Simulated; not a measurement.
# Cl: further runs on the relaxed cell, part 2 of 4

This session takes Cl and sets out to relax it again with other functionals.

DFT PBE+D3(BJ), scalar-relativistic, plane waves, PAW. Steps at another level of theory say so in their titles or inputs.

### 3 The cell under PBE

input.yaml

```yaml
crystal:
  lattice:
    - [3.2922195699, -2.0343234774, 0.0]
    - [3.2922195699, 2.0343234774, 0.0]
    - [0.0, 0.0, 8.0987698046]
  atoms:
    - { symbol: Cl, position: [0.8756465291, 0.1243534709, 0.1088043944] }
    - { symbol: Cl, position: [0.6243534709, 0.3756465291, 0.6088043944] }
    - { symbol: Cl, position: [0.1243534709, 0.8756465291, 0.8911956056] }
    - { symbol: Cl, position: [0.3756465291, 0.6243534709, 0.3911956056] }
basis:
  ecutwfc: 420
kpoints:
  mp_grid: { grid: [8, 8, 4] }
hamiltonian:
  xc: pbe
scf:
  occupations: { method: gaussian, width: 0.02 }
output:
  forces: true
  stress: true
  eigenvalues: true
relax:
  adjacent_minimum: "off"
  f_tol: 0.005
  max_steps: 50
  cell: { stress_tol: 0.05 }
```

Command:

```console
> dft run input.yaml --threads 2 --pin off --max-ram 5120MiB --backend cpu --events-out ev --progress --plain --runs-dir out
```

Standard output:

```text
Warning: RAYON_NUM_THREADS=2 ignored (pool sized by the plan → 2); use --threads N
Engine: dft, aarch64-unknown-linux-gnu
Pseudopotentials: kind: paw
Pseudopotential: Cl, paw, valence charge 7, recommended cutoff 420 eV (normal), Cl.paw
Functional definition: PBE
  parameter kappa = 0.804
  parameter beta = 0.06672455060314922
  exchange = pbe_x(kappa = kappa, mu = beta*pi^2/3)
  correlation = pbe_c(beta = beta)
Crystal: 4 atoms, lattice volume = 108.482 Å³
Basis set: ecut = 420 eV, 2127 PW (Γ), exchange–correlation on 54×54×120 points (8 copies of the dense FFT grid, shifted against one another)
Bands: 18, of which v1, the nominal top of the filled ones, is band 14 counted from 1 (13 counted from 0)
Symmetry: 8 space group operations
Space group: Cmce (ITA 64), of the structure as read, at distance tolerance 4.8e-5 Å
k-points: 63 of 256
Non-local potential: Cl, projectors of the file, l = 0: 2, l = 1: 2, l = 2: 2
PAW form: soft (Blöchl's): semilocal exchange-correlation on the pseudo side does not see the compensation charge
PAW one-centre angular grid: Cl, 110 points (default); XC on 64 Gauss nodes
Initial density: superposition of atomic densities (neutral atoms: chi_scale 0, normalization atom), corrected by the library's trained network
Initial wavefunctions: pseudopotential atomic-orbital guess
Functional: x = pbe(κ = 0.804, μ = 0.2195149727645171), c = pbe(β = 0.06672455060314922)
SCF iter   1: F=—  HF=-4317.905061 eV  |F-HF|=—  |Δ(HF+E_count)|=         —  Δρ=1.53e-3  dr2=1.25e-3  ethr=1.77e-3  ⟨swp⟩=6.6  Hψ=6475  notcnv=0
preconditioner: auto → Resta (q_TF=auto, 2.177 Å⁻¹)  ε∞=3.7  [insulator: Δε(μ)=2.173 eV  Ē_g=11.409 eV  σ=0.020 eV  W_gap=1.00  n_scr=22 (ndim 8)  ℏωp=18.9 eV  f_vac=0.006  D(μ)=0.00/eV (n_scr^D=0)  ε∞_Penn≈3.7]
SCF iter   2: F=—  HF=-4317.905994 eV  |F-HF|=—  |Δ(HF+E_count)|=   9.33e-4  Δρ=8.85e-4  dr2=4.93e-4  ethr=4.46e-6  ⟨swp⟩=2.3  Hψ=2630  notcnv=0
SCF iter   3: F=—  HF=-4317.906014 eV  |F-HF|=—  |Δ(HF+E_count)|=   2.04e-5  Δρ=2.34e-4  dr2=6.09e-5  ethr=1.76e-6  ⟨swp⟩=2.0  Hψ=2168  notcnv=0
SCF iter   4: F=—  HF=-4317.906001 eV  |F-HF|=—  |Δ(HF+E_count)|=   1.33e-5  Δρ=9.92e-5  dr2=8.58e-6  ethr=2.18e-7  ⟨swp⟩=2.2  Hψ=1835  notcnv=0
SCF iter   5: F=—  HF=-4317.906000 eV  |F-HF|=—  |Δ(HF+E_count)|=   7.56e-7  Δρ=1.56e-5  dr2=3.34e-7  ethr=3.06e-8  ⟨swp⟩=3.0  Hψ=2370  notcnv=0
SCF iter   6: F=-4317.906001 eV  HF=-4317.906001 eV  |F-HF|=1.06e-8  |Δ(HF+E_count)|=   3.97e-7  Δρ=6.56e-6  dr2=4.26e-8  ethr=3.57e-10  ⟨swp⟩=5.0  Hψ=4948  notcnv=0
SCF 1 converged in 6 iterations: F = -4317.906001 eV  dr2 = 4.26e-8
relax step   1: F+E_penalty+E_count = -4317.90600082 eV  Δ(F+E_penalty+E_count) = +0.000e0 eV  max|allowed force component| = 7.999e-3 eV/Å  Δτ_max = 0.0000 Å  P = +1.175 GPa  Ω = 108.482 Å³  (6 SCF iters, dr2 threshold 1.00e-7 eV, accepted)
Crystal: 4 atoms, lattice volume = 118.231 Å³
Basis set: ecut = 420 eV, 2307 PW (Γ), exchange–correlation on 54×54×120 points (8 copies of the dense FFT grid, shifted against one another)
Initial density: handed on by an earlier stage of this run
Initial wavefunctions: those handed on with the density
iter 1 solved again at ethr=5.43e-5 eV; its pass at ethr=3.10e-3 eV (dr2=1.52e-2 eV) is discarded
SCF iter   1: F=—  HF=-4317.960254 eV  |F-HF|=—  |Δ(HF+E_count)|=         —  Δρ=5.24e-3  dr2=1.68e-2  ethr=5.43e-5  ⟨swp⟩=2.0  Hψ=7846  notcnv=0
preconditioner: auto → Resta (q_TF=auto, 2.146 Å⁻¹)  ε∞=3.6  [insulator: Δε(μ)=2.173 eV  Ē_g=11.283 eV  σ=0.020 eV  W_gap=1.00  n_scr=22 (ndim 8)  ℏωp=18.1 eV  f_vac=0.041  D(μ)=0.00/eV (n_scr^D=0)  ε∞_Penn≈3.6]
SCF iter   2: F=—  HF=-4317.956928 eV  |F-HF|=—  |Δ(HF+E_count)|=   3.33e-3  Δρ=2.38e-3  dr2=3.12e-3  ethr=5.43e-5  ⟨swp⟩=3.0  Hψ=1948  notcnv=0
SCF iter   3: F=—  HF=-4317.956680 eV  |F-HF|=—  |Δ(HF+E_count)|=   2.48e-4  Δρ=4.71e-4  dr2=1.89e-4  ethr=1.12e-5  ⟨swp⟩=2.0  Hψ=1638  notcnv=0
SCF iter   4: F=—  HF=-4317.956732 eV  |F-HF|=—  |Δ(HF+E_count)|=   5.24e-5  Δρ=7.18e-5  dr2=4.52e-6  ethr=6.74e-7  ⟨swp⟩=2.0  Hψ=2003  notcnv=0
SCF iter   5: F=-4317.956738 eV  HF=-4317.956738 eV  |F-HF|=1.19e-7  |Δ(HF+E_count)|=   5.72e-6  Δρ=9.64e-6  dr2=1.13e-7  ethr=1.43e-9  ⟨swp⟩=6.9  Hψ=5669  notcnv=0
SCF 2 converged in 5 iterations: F = -4317.956738 eV  dr2 = 1.13e-7
relax step   2: F+E_penalty+E_count = -4317.95673776 eV  Δ(F+E_penalty+E_count) = -5.074e-2 eV  max|allowed force component| = 6.412e-2 eV/Å  Δτ_max = 0.0263 Å  P = +0.342 GPa  Ω = 118.231 Å³  energy of the carried Pulay correction = -1.188e-4 eV  (5 SCF iters, dr2 threshold 4.00e-7 eV, accepted)
Crystal: 4 atoms, lattice volume = 127.698 Å³
Basis set: ecut = 420 eV, 2483 PW (Γ), exchange–correlation on 54×54×120 points (8 copies of the dense FFT grid, shifted against one another)
iter 1 solved again at ethr=5.55e-5 eV; its pass at ethr=3.10e-3 eV (dr2=1.55e-2 eV) is discarded
SCF iter   1: F=—  HF=-4317.982497 eV  |F-HF|=—  |Δ(HF+E_count)|=         —  Δρ=5.07e-3  dr2=1.70e-2  ethr=5.55e-5  ⟨swp⟩=2.8  Hψ=7945  notcnv=0
preconditioner: auto → Resta (q_TF=auto, 2.119 Å⁻¹)  ε∞=3.4  [insulator: Δε(μ)=2.261 eV  Ē_g=11.224 eV  σ=0.020 eV  W_gap=1.00  n_scr=22 (ndim 8)  ℏωp=17.4 eV  f_vac=0.101  D(μ)=0.00/eV (n_scr^D=0)  ε∞_Penn≈3.4]
SCF iter   2: F=—  HF=-4317.978972 eV  |F-HF|=—  |Δ(HF+E_count)|=   3.52e-3  Δρ=2.35e-3  dr2=3.34e-3  ethr=5.55e-5  ⟨swp⟩=3.0  Hψ=1989  notcnv=0
SCF iter   3: F=—  HF=-4317.978530 eV  |F-HF|=—  |Δ(HF+E_count)|=   4.42e-4  Δρ=4.20e-4  dr2=1.68e-4  ethr=1.19e-5  ⟨swp⟩=2.0  Hψ=1814  notcnv=0
SCF iter   4: F=—  HF=-4317.978554 eV  |F-HF|=—  |Δ(HF+E_count)|=   2.44e-5  Δρ=6.91e-5  dr2=5.65e-6  ethr=5.99e-7  ⟨swp⟩=2.0  Hψ=1868  notcnv=0
SCF iter   5: F=-4317.978560 eV  HF=-4317.978559 eV  |F-HF|=2.41e-7  |Δ(HF+E_count)|=   5.08e-6  Δρ=1.13e-5  dr2=2.17e-7  ethr=1.43e-9  ⟨swp⟩=7.0  Hψ=5852  notcnv=0
SCF 3 converged in 5 iterations: F = -4317.978560 eV  dr2 = 2.17e-7
relax step   3: F+E_penalty+E_count = -4317.97855954 eV  Δ(F+E_penalty+E_count) = -2.182e-2 eV  max|allowed force component| = 4.575e-2 eV/Å  Δτ_max = 0.0276 Å  P = +0.263 GPa  Ω = 127.698 Å³  energy of the carried Pulay correction = -2.249e-4 eV  (5 SCF iters, dr2 threshold 4.00e-7 eV, accepted)
[... from here on, the SCF cycles and remarks between the steps are left out ...]
relax step   4: F+E_penalty+E_count = -4317.98142769 eV  Δ(F+E_penalty+E_count) = -2.868e-3 eV  max|allowed force component| = 8.669e-2 eV/Å  Δτ_max = 0.0409 Å  P = -0.189 GPa  Ω = 133.328 Å³  energy of the carried Pulay correction = -2.841e-4 eV  (6 SCF iters, dr2 threshold 2.43e-7 eV, accepted)
relax step   5: F+E_penalty+E_count = -4317.98455249 eV  Δ(F+E_penalty+E_count) = -3.125e-3 eV  max|allowed force component| = 2.005e-2 eV/Å  Δτ_max = 0.0323 Å  P = +0.106 GPa  Ω = 134.019 Å³  energy of the carried Pulay correction = -2.912e-4 eV  (5 SCF iters, dr2 threshold 4.00e-7 eV, accepted)
relax step   6: F+E_penalty+E_count = -4317.98529487 eV  Δ(F+E_penalty+E_count) = -7.424e-4 eV  max|allowed force component| = 3.922e-3 eV/Å  Δτ_max = 0.0080 Å  P = -0.014 GPa  Ω = 135.518 Å³  energy of the carried Pulay correction = -3.064e-4 eV  (5 SCF iters, dr2 threshold 1.64e-7 eV, accepted)
relax step   7: F+E_penalty+E_count = -4317.98973084 eV  Δ(F+E_penalty+E_count) = -4.436e-3 eV  max|allowed force component| = 4.531e-3 eV/Å  Δτ_max = 0.0000 Å  P = +0.040 GPa  Ω = 135.518 Å³  stress off target by 1.11e-1 GPa  SCF on the basis re-selected at this cell (its energy is not comparable with the rows above)  (5 SCF iters)
relax step   8: F+E_penalty+E_count = -4317.99071272 eV  Δ(F+E_penalty+E_count) = -9.819e-4 eV  max|allowed force component| = 2.027e-3 eV/Å  Δτ_max = 0.0016 Å  P = +0.022 GPa  Ω = 137.395 Å³  energy of the carried Pulay correction = -1.953e-5 eV  (5 SCF iters, dr2 threshold 3.07e-8 eV, accepted)
relax step   9: F+E_penalty+E_count = -4317.99159163 eV  Δ(F+E_penalty+E_count) = -8.789e-4 eV  max|allowed force component| = 2.113e-2 eV/Å  Δτ_max = 0.0042 Å  P = +0.044 GPa  Ω = 139.676 Å³  energy of the carried Pulay correction = -4.931e-5 eV  (6 SCF iters, dr2 threshold 1.52e-8 eV, accepted)
relax step  10: F+E_penalty+E_count = -4317.99193108 eV  Δ(F+E_penalty+E_count) = -3.394e-4 eV  max|allowed force component| = 4.640e-3 eV/Å  Δτ_max = 0.0026 Å  P = +0.005 GPa  Ω = 141.793 Å³  energy of the carried Pulay correction = -8.380e-5 eV  (5 SCF iters, dr2 threshold 2.79e-8 eV, accepted)
relax step  11: F+E_penalty+E_count = -4317.99194405 eV  Δ(F+E_penalty+E_count) = -1.297e-5 eV  max|allowed force component| = 8.381e-4 eV/Å  Δτ_max = 0.0012 Å  P = -0.004 GPa  Ω = 142.310 Å³  energy of the carried Pulay correction = -9.340e-5 eV  (7 SCF iters, accepted)
Basis set: ecut = 420 eV, 2789 PW (Γ), exchange–correlation on 64×64×120 points (8 copies of the dense FFT grid, shifted against one another)
iter 1 solved again at ethr=5.27e-7 eV; its pass at ethr=3.10e-3 eV (dr2=1.48e-4 eV) is discarded
SCF iter   1: F=—  HF=-4317.992134 eV  |F-HF|=—  |Δ(HF+E_count)|=         —  Δρ=4.35e-5  dr2=2.82e-7  ethr=5.27e-7  ⟨swp⟩=3.0  Hψ=9800  notcnv=0
preconditioner: auto → Resta (q_TF=auto, 2.081 Å⁻¹)  ε∞=3.2  [insulator: Δε(μ)=2.308 eV  Ē_g=11.059 eV  σ=0.020 eV  W_gap=1.00  n_scr=22 (ndim 8)  ℏωp=16.5 eV  f_vac=0.211  D(μ)=0.00/eV (n_scr^D=0)  ε∞_Penn≈3.2]
SCF iter   2: F=—  HF=-4317.992166 eV  |F-HF|=—  |Δ(HF+E_count)|=   3.18e-5  Δρ=2.24e-5  dr2=7.38e-8  ethr=1.01e-9  ⟨swp⟩=2.0  Hψ=1698  notcnv=0
SCF iter   3: F=—  HF=-4317.992176 eV  |F-HF|=—  |Δ(HF+E_count)|=   9.75e-6  Δρ=9.41e-7  dr2=6.95e-10  ethr=2.64e-10  ⟨swp⟩=2.0  Hψ=2012  notcnv=0
SCF iter   4: F=—  HF=-4317.992176 eV  |F-HF|=—  |Δ(HF+E_count)|=  8.16e-10  Δρ=2.78e-7  dr2=8.22e-11  ethr=1.00e-12  ⟨swp⟩=5.5  Hψ=5048  notcnv=0
SCF iter   5: F=-4317.992176 eV  HF=-4317.992176 eV  |F-HF|=9.09e-12  |Δ(HF+E_count)|=  1.56e-10  Δρ=6.16e-8  dr2=9.89e-12  ethr=1.00e-12  ⟨swp⟩=4.0  Hψ=3768  notcnv=0
SCF 12 converged in 5 iterations: F = -4317.992176 eV  dr2 = 9.89e-12
relax step  12: F+E_penalty+E_count = -4317.99217596 eV  Δ(F+E_penalty+E_count) = -2.319e-4 eV  max|allowed force component| = 8.760e-4 eV/Å  Δτ_max = 0.0000 Å  P = -0.002 GPa  Ω = 142.310 Å³  stress off target by 9.93e-3 GPa  SCF on the basis re-selected at this cell (its energy is not comparable with the rows above)  (5 SCF iters)
basis re-selected at this cell: Δ(F+E_penalty+E_count) = -2.319e-4 eV, ΔP = +0.003 GPa vs the last step (what re-selecting the basis moved, of the pressure what is left beyond the Pulay correction that the steps carried, after the strain that the cell walked since its last selection, with what the two solves' SCF thresholds leave and, on support functions, any second-order correction that the steps lacked; it is no measure of the basis error at this ecutwfc). The dense FFT grid was sized anew with the basis: this SCF ran on 32×32×60 points, the steps before it on 30×30×60, so part of this shift can come from that change (see relax.cell in the input reference). This SCF's stress stands 9.93e-3 GPa from its target on what of the cell is left free (relax.cell.stress_tol is 5.00e-2 GPa) and its largest allowed force component is 8.76e-4 eV/Å (relax.f_tol is 5.00e-3 eV/Å): within both
SCF converged after 5 iterations
Free energy (F): -4317.992176 eV
Harris-Foulkes:  -4317.992176 eV  (|F-HF|=9.09e-12)
Internal energy: -4317.992176 eV  (E = F + TS)
E sigma→0 (E₀):  -4317.992176 eV
Fermi energy:    0.160985 eV
--- Per-component energies (eV) ---
  E_band       = -188.244062
  E_kinetic    = 637.733546
  E_local      = -1334.791614  (includes V_loc(G=0)·N_el)
  E_nonlocal   = 114.610184
  E_hartree    = 431.216350
  E_xc         = -424.154095
  E_vxc        = -482.108534  (∫ρ·V_xc dr)
  E_paw        = -2635.793159  (= ΣΔE_a)
  E_vpaw       = 13.879378  (= ΣTr[D̂ρ^β])
  E_aug_tail   = 0.000369  (compensation charges beyond the density's cutoff)
  E_ewald      = -1106.813757
  E_smearing   = -0.000000  (= −TS)
  E_closure    = 0.000000  (closes the sum)
  Σ components = -4317.992176   (vs F -4317.992176, Δ=0.00e0)
--- Forces (eV/Å), atoms counted from 1 ---
  atom   1  Cl    -0.00000000    -0.00087596    -0.00029746
  atom   2  Cl     0.00000000     0.00087596    -0.00029746
  atom   3  Cl     0.00000000     0.00087596     0.00029746
  atom   4  Cl    -0.00000000    -0.00087596     0.00029746
  max |Σ_I F_I| component: 8.67e-19 eV/Å
--- Stress (GPa, compression-positive) ---
        0.007738       0.000000       0.000000
        0.000000      -0.009935       0.000000
        0.000000       0.000000      -0.002689
  P = ⅓ Tr σ = -0.0016 GPa (-0.016 kbar)
--- Band table (eV; the first three rows and the last of 63) ---
  k-point 0: bands = ["-17.4741", "-17.2490", "-13.6715", "-13.0483", "-6.3573", "-5.3766", "-3.7209", "-3.6947", "-3.5251", "-3.4881", "-1.7947", "-1.3486", "-1.1994", "-0.9933", "1.3152", "2.0451", "5.1800", "6.0131"]
  k-point 1: bands = ["-17.4440", "-17.2852", "-13.5817", "-13.1420", "-6.2295", "-5.5484", "-3.6904", "-3.6297", "-3.5265", "-3.4798", "-1.7651", "-1.3253", "-1.2924", "-1.0418", "1.3967", "1.9053", "5.3540", "5.9777"]
  k-point 2: bands = ["-17.3676", "-17.3676", "-13.3637", "-13.3637", "-5.9082", "-5.9082", "-3.6123", "-3.6123", "-3.5045", "-3.5045", "-1.5911", "-1.5911", "-1.1634", "-1.1634", "1.6236", "1.6236", "5.7187", "5.7187"]
  k-point 62: bands = ["-17.3334", "-17.3334", "-13.3401", "-13.3401", "-5.8886", "-5.8886", "-4.1465", "-4.1465", "-3.5683", "-3.5683", "-1.6107", "-1.6107", "-1.4042", "-1.4042", "1.6528", "1.6528", "7.9966", "7.9966"]
--- Relaxed structure (10 steps of the walk, 10 accepted, 2 SCFs on fresh bases) ---
  F+E_penalty+E_count = -4317.99217596 eV   max|allowed force component| = 8.760e-4 eV/Å   (the final SCF, on the basis selected at the relaxed cell)
  cell:  # Å, volume = 142.3105 Å³
    - [3.968936633683733, -2.152993170592921, 0.0]
    - [3.968936633683733, 2.152993170592921, 0.0]
    - [0.0, 0.0, 8.32702888961016]
  atoms:
    - { symbol: Cl, position: [0.8861796587220294, 0.11382034127797042, 0.10645577836825085] }
    - { symbol: Cl, position: [0.6138203412779705, 0.3861796587220297, 0.6064557783682509] }
    - { symbol: Cl, position: [0.11382034127797042, 0.8861796587220294, 0.8935442216317493] }
    - { symbol: Cl, position: [0.3861796587220297, 0.6138203412779705, 0.39354422163174924] }
```

Wall time 1.7 min (2 threads of Arm Neoverse N1, shared host); peak memory 0.46 GiB.

The steps of the relaxation:

| step | energy from step 1 (eV/cell) | largest force component (eV/Å) | pressure (GPa) | volume (Å³) |
| --- | --- | --- | --- | --- |
| 1 | 0.0000 | 0.0080 | 1.18 | 108.48 |
| 2 | -0.0507 | 0.0641 | 0.34 | 118.23 |
| 3 | -0.0726 | 0.0458 | 0.26 | 127.70 |
| 4 | -0.0754 | 0.0867 | -0.19 | 133.33 |
| 5 | -0.0786 | 0.0200 | 0.11 | 134.02 |
| 6 | -0.0793 | 0.0039 | -0.01 | 135.52 |
| 7 | -0.0837 | 0.0045 | 0.04 | 135.52 |
| 8 | -0.0847 | 0.0020 | 0.02 | 137.40 |
| 9 | -0.0856 | 0.0211 | 0.04 | 139.68 |
| 10 | -0.0859 | 0.0046 | 0.00 | 141.79 |
| 11 | -0.0859 | 0.0008 | 0.00 | 142.31 |
| 12 | -0.0862 | 0.0009 | 0.00 | 142.31 |

Step 1 is the start. Steps 7, 12 each repeat the geometry before them on a plane-wave basis chosen anew, so the energy can jump there without any move.

Lengths and angles in the start's conventional setting:

|  | before | after | change |
| --- | --- | --- | --- |
| a (Å) | 6.584 | 7.938 | +20.6 % |
| b (Å) | 4.069 | 4.306 | +5.8 % |
| c (Å) | 8.099 | 8.327 | +2.8 % |
| volume (Å³/atom) | 27.12 | 35.58 | +31.2 % |
| shortest distance (Å) | 2.032 | 2.026 | -0.3 % |
| space group (0.01 Å) | Cmce | Cmce | same |

The end holds layers, chains or molecules that no bond joins, and this functional has no dispersion term, so the space between them comes out too large.

Forces and stress were held to the start's 8 operations: a distortion of lower symmetry was not tested.

[end of part 2 of 4]
